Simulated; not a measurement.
# FGaH4O2Si: a spread of methods and bases, part 2 of 2

Gaussian basis; the settings change from run to run. Earlier steps stand in the parts before.

## 9. CAM-B3LYP/6-31G*

File in.yaml:

```yaml
crystal:
  periodic: [false, false, false]
  atoms:
    - {symbol: O, position_ang: [-1.471610, 0.589121, 1.205624]}
    - {symbol: Ga, position_ang: [-0.465955, 2.078344, 1.644796]}
    - {symbol: Si, position_ang: [1.057315, -0.517322, -0.884700]}
    - {symbol: O, position_ang: [-0.109879, -1.315884, -0.110243]}
    - {symbol: F, position_ang: [0.583658, 0.039379, -2.306527]}
    - {symbol: H, position_ang: [-2.427829, 0.551832, 1.283716]}
    - {symbol: H, position_ang: [1.461950, 0.698881, -0.113315]}
    - {symbol: H, position_ang: [2.193099, -1.427885, -1.128489]}
    - {symbol: H, position_ang: [-0.732049, -0.742765, 0.391936]}
basis:
  gaussian: {orbitals: "6-31G*"}
hamiltonian: {xc: {name: CAM-B3LYP}}
output: {forces: true}
```

Started as:

```
> dft run in.yaml --threads 4 --pin off --events-out ev --progress --plain --max-ram 10444MiB
```

Log:

```text
Functional definition: CAM-B3LYP
  name "CAM-B3LYP"
  cite "Yanai, Tew & Handy, Chem. Phys. Lett. 393, 51 (2004) doi:10.1016/j.cplett.2004.06.011"
  cite "Iikura, Tsuneda, Yanai & Hirao, J. Chem. Phys. 115, 3540 (2001) doi:10.1063/1.1383587"
  cite "Becke, Phys. Rev. A 38, 3098 (1988) doi:10.1103/PhysRevA.38.3098"
  cite "Lee, Yang & Parr, Phys. Rev. B 37, 785 (1988) doi:10.1103/PhysRevB.37.785"
  cite "Vosko, Wilk & Nusair, Can. J. Phys. 58, 1200 (1980) doi:10.1139/p80-159"
  parameter alpha = 0.19
  parameter beta = 0.46
  parameter omega = 0.33/bohr
  parameter ac = 0.81
  # Exact exchange under (alpha + beta erf(omega r))/r, Becke's under what is left of 1/r.
  exchange = (1 - alpha - beta)*b88_x + beta*b88_x_sr(omega) + alpha*exact_x + beta*exact_x_lr(omega)
  correlation = (1 - ac)*vwn5_c + ac*lyp_c
980 factors; integrals over basis functions are off by at most 6.2e-4 eV
297 factors; integrals over basis functions are off by at most 8.9e-6 eV
mean field evaluation 1: about -67119.7770 eV, gradient 7.2e1 eV
mean field evaluation 2: about -67104.3779 eV, gradient 1.2e2 eV
mean field evaluation 4: about -67128.5120 eV, gradient 6.3e0 eV
mean field evaluation 8: about -67128.6875 eV, gradient 4.0e-1 eV
mean field evaluation 16: about -67128.6878 eV, gradient 1.2e-4 eV
mean field -67128.68780849 eV, -2466.9337755032 hartree, gradient 1.7e-5 eV, S^2 0.000000; 0 other end points of the search recorded, 0 dependent functions left out
the calculation of the forces begins
reference -67128.68793955 eV, -2466.9337803197 hartree; 37, 37 occupied and 70, 70 virtual orbitals, 980 factors
Total energy: -67128.68793955 eV, -2466.9337803197 hartree
Atom 0 at    -1.471610     0.589121     1.205624 Å, force     0.436538    -0.019957    -0.064973 eV/Å
Atom 1 at    -0.465955     2.078344     1.644796 Å, force    -0.023654     0.056263     0.048868 eV/Å
Atom 2 at     1.057315    -0.517322    -0.884700 Å, force     0.263673     0.110111    -0.013760 eV/Å
Atom 3 at    -0.109879    -1.315884    -0.110243 Å, force    -0.092552    -0.285367     0.113392 eV/Å
Atom 4 at     0.583658     0.039379    -2.306527 Å, force    -0.084305     0.099868    -0.271768 eV/Å
Atom 5 at    -2.427829     0.551832     1.283716 Å, force    -0.384600     0.006313     0.024272 eV/Å
Atom 6 at     1.461950     0.698881    -0.113315 Å, force     0.020422    -0.053002     0.022818 eV/Å
Atom 7 at     2.193099    -1.427885    -1.128489 Å, force     0.004558     0.012317     0.049357 eV/Å
Atom 8 at    -0.732049    -0.742765     0.391936 Å, force    -0.140080     0.073454     0.091795 eV/Å
Dipole moment:    -0.343565     0.521329     0.546755 e Å
```

It took 1.4 s on 4 threads, shared host.

Largest force 0.442 eV/Å, dipole 3.99 D.

## 10. PBE0-DH/def2-SVP

Set apart from the defaults: a grid of angular degree 23, high accuracy, the search for lower states set to light.

in.yaml, as its differences from that of step 9:

```diff
@@ -13,4 +13,6 @@
 basis:
-  gaussian: {orbitals: "6-31G*"}
-hamiltonian: {xc: {name: CAM-B3LYP}}
+  gaussian: {orbitals: def2-SVP, final_grid: {core_spheres: 8, valence_spheres: 7, degree: 23}}
+hamiltonian: {xc: {name: PBE0-DH}}
+accuracy: high
+scf: {lower_state_search: light}
 output: {forces: true}
```

Same command.

Log:

```text
Functional definition: PBE0-DH
  name "PBE0-DH"
  cite "Brémond & Adamo, J. Chem. Phys. 135, 024106 (2011) doi:10.1063/1.3604569"
  cite "Perdew, Burke & Ernzerhof, Phys. Rev. Lett. 77, 3865 (1996) doi:10.1103/PhysRevLett.77.3865"
  parameter a = 1/2
  parameter c = 1/8
  exchange = (1 - a)*pbe_x + a*exact_x
  correlation = (1 - c)*pbe_c + c*(mp2_os + mp2_ss)
2323 factors; integrals over basis functions are off by at most 1.4e-8 eV
mean field evaluation 1: about -67088.3291 eV, gradient 6.3e1 eV
mean field evaluation 2: about -67088.5874 eV, gradient 6.3e1 eV
mean field evaluation 4: about -67095.2832 eV, gradient 9.4e0 eV
mean field evaluation 8: about -67095.4790 eV, gradient 5.7e-1 eV
mean field evaluation 16: about -67095.4798 eV, gradient 2.5e-4 eV
mean field -67095.47975881 eV, -2465.7134021866 hartree, gradient 3.7e-8 eV, S^2 0.000000; 0 other end points of the search recorded, 0 dependent functions left out
17 core orbitals not correlated: weight in the atoms' cores, before any rotation towards them, 1.000 or more for the frozen orbitals, at most 0.000 for the correlated occupied ones
reference -67095.47976073 eV, -2465.7134022572 hartree; 20, 20 occupied and 75, 75 virtual orbitals, 2323 factors
second order -28.84673489 eV of doubles, -0.00000000 eV of singles
the calculation of the forces begins
Total energy: -67099.08560259 eV, -2465.8459145014 hartree
Atom 0 at    -1.471610     0.589121     1.205624 Å, force     0.168812     0.151853    -0.006436 eV/Å
Atom 1 at    -0.465955     2.078344     1.644796 Å, force    -0.122971    -0.150180    -0.015153 eV/Å
Atom 2 at     1.057315    -0.517322    -0.884700 Å, force     0.570841    -0.082519     0.439220 eV/Å
Atom 3 at    -0.109879    -1.315884    -0.110243 Å, force    -0.438089    -0.094636     0.315703 eV/Å
Atom 4 at     0.583658     0.039379    -2.306527 Å, force    -0.248952     0.266972    -0.669150 eV/Å
Atom 5 at    -2.427829     0.551832     1.283716 Å, force     0.005978    -0.026011    -0.014269 eV/Å
Atom 6 at     1.461950     0.698881    -0.113315 Å, force     0.009373    -0.029708    -0.009817 eV/Å
Atom 7 at     2.193099    -1.427885    -1.128489 Å, force     0.003657     0.037721     0.012318 eV/Å
Atom 8 at    -0.732049    -0.742765     0.391936 Å, force     0.051350    -0.073492    -0.052417 eV/Å
Dipole moment:    -0.344172     0.489782     0.563388 e Å
```

It took 3.8 s on 4 threads, shared host; peak memory 0.57 GiB.

Largest force 0.762 eV/Å, dipole 3.95 D.

## 11. All runs side by side

```
              level  charge  multiplicity               geometry  functions  energy (eV)   time
 PBE0-DH/def2-TZVPP       0             1                 shaken        239   -67115.943    8 s
       wB97/pcseg-2       0             1                relaxed        223   -67143.472  3.2 s
 PBE-QIDH/def2-SVPD       0             1  relaxed, point charge        163   -67090.443  1.5 s
wB97M-V/aug-pcseg-2       0             1  relaxed, point charge        339   -67134.967   46 s
     B2PLYP/cc-pVTZ       0             1                relaxed        223   -67122.255   25 s
 wB97X/ANO-RCC-VTZP       1             2                 shaken        223   -67669.177   37 s
    B3LYP5/def2-SVP       0             1                relaxed        112   -67115.078  1.6 s
   CAM-B3LYP/6-31G*       0             1                relaxed        107   -67128.688  1.4 s
   PBE0-DH/def2-SVP       0             1                relaxed        112   -67099.086  3.8 s
```

## 12. Summary of results

This closing draws on all 2 parts.

| quantity | value |
| --- | --- |
| runs | 9 |
| quickest | CAM-B3LYP/6-31G*, 1.4 s |
| slowest | wB97M-V/aug-pcseg-2, 46 s |
| spread of total energies, same state and geometry | 44.4 eV |
| dipole, same state and geometry | 3.79 to 3.99 D |

wB97M-V/aug-pcseg-2 took 33 times as long as CAM-B3LYP/6-31G*. The jobs differ in tasks and options as well as level. Total energies at one charge and spin differ by 44 eV between levels, so only differences within one level mean anything. At the PBE0-D4/def2-TZVP geometry and in the same state, runs without warnings or point charges leave forces up to 1.11 eV/Å (B3LYP5/def2-SVP), against 12.8 eV/Å where the atoms were moved. At that geometry and state the dipole changes by 5 % between the lowest and highest value.
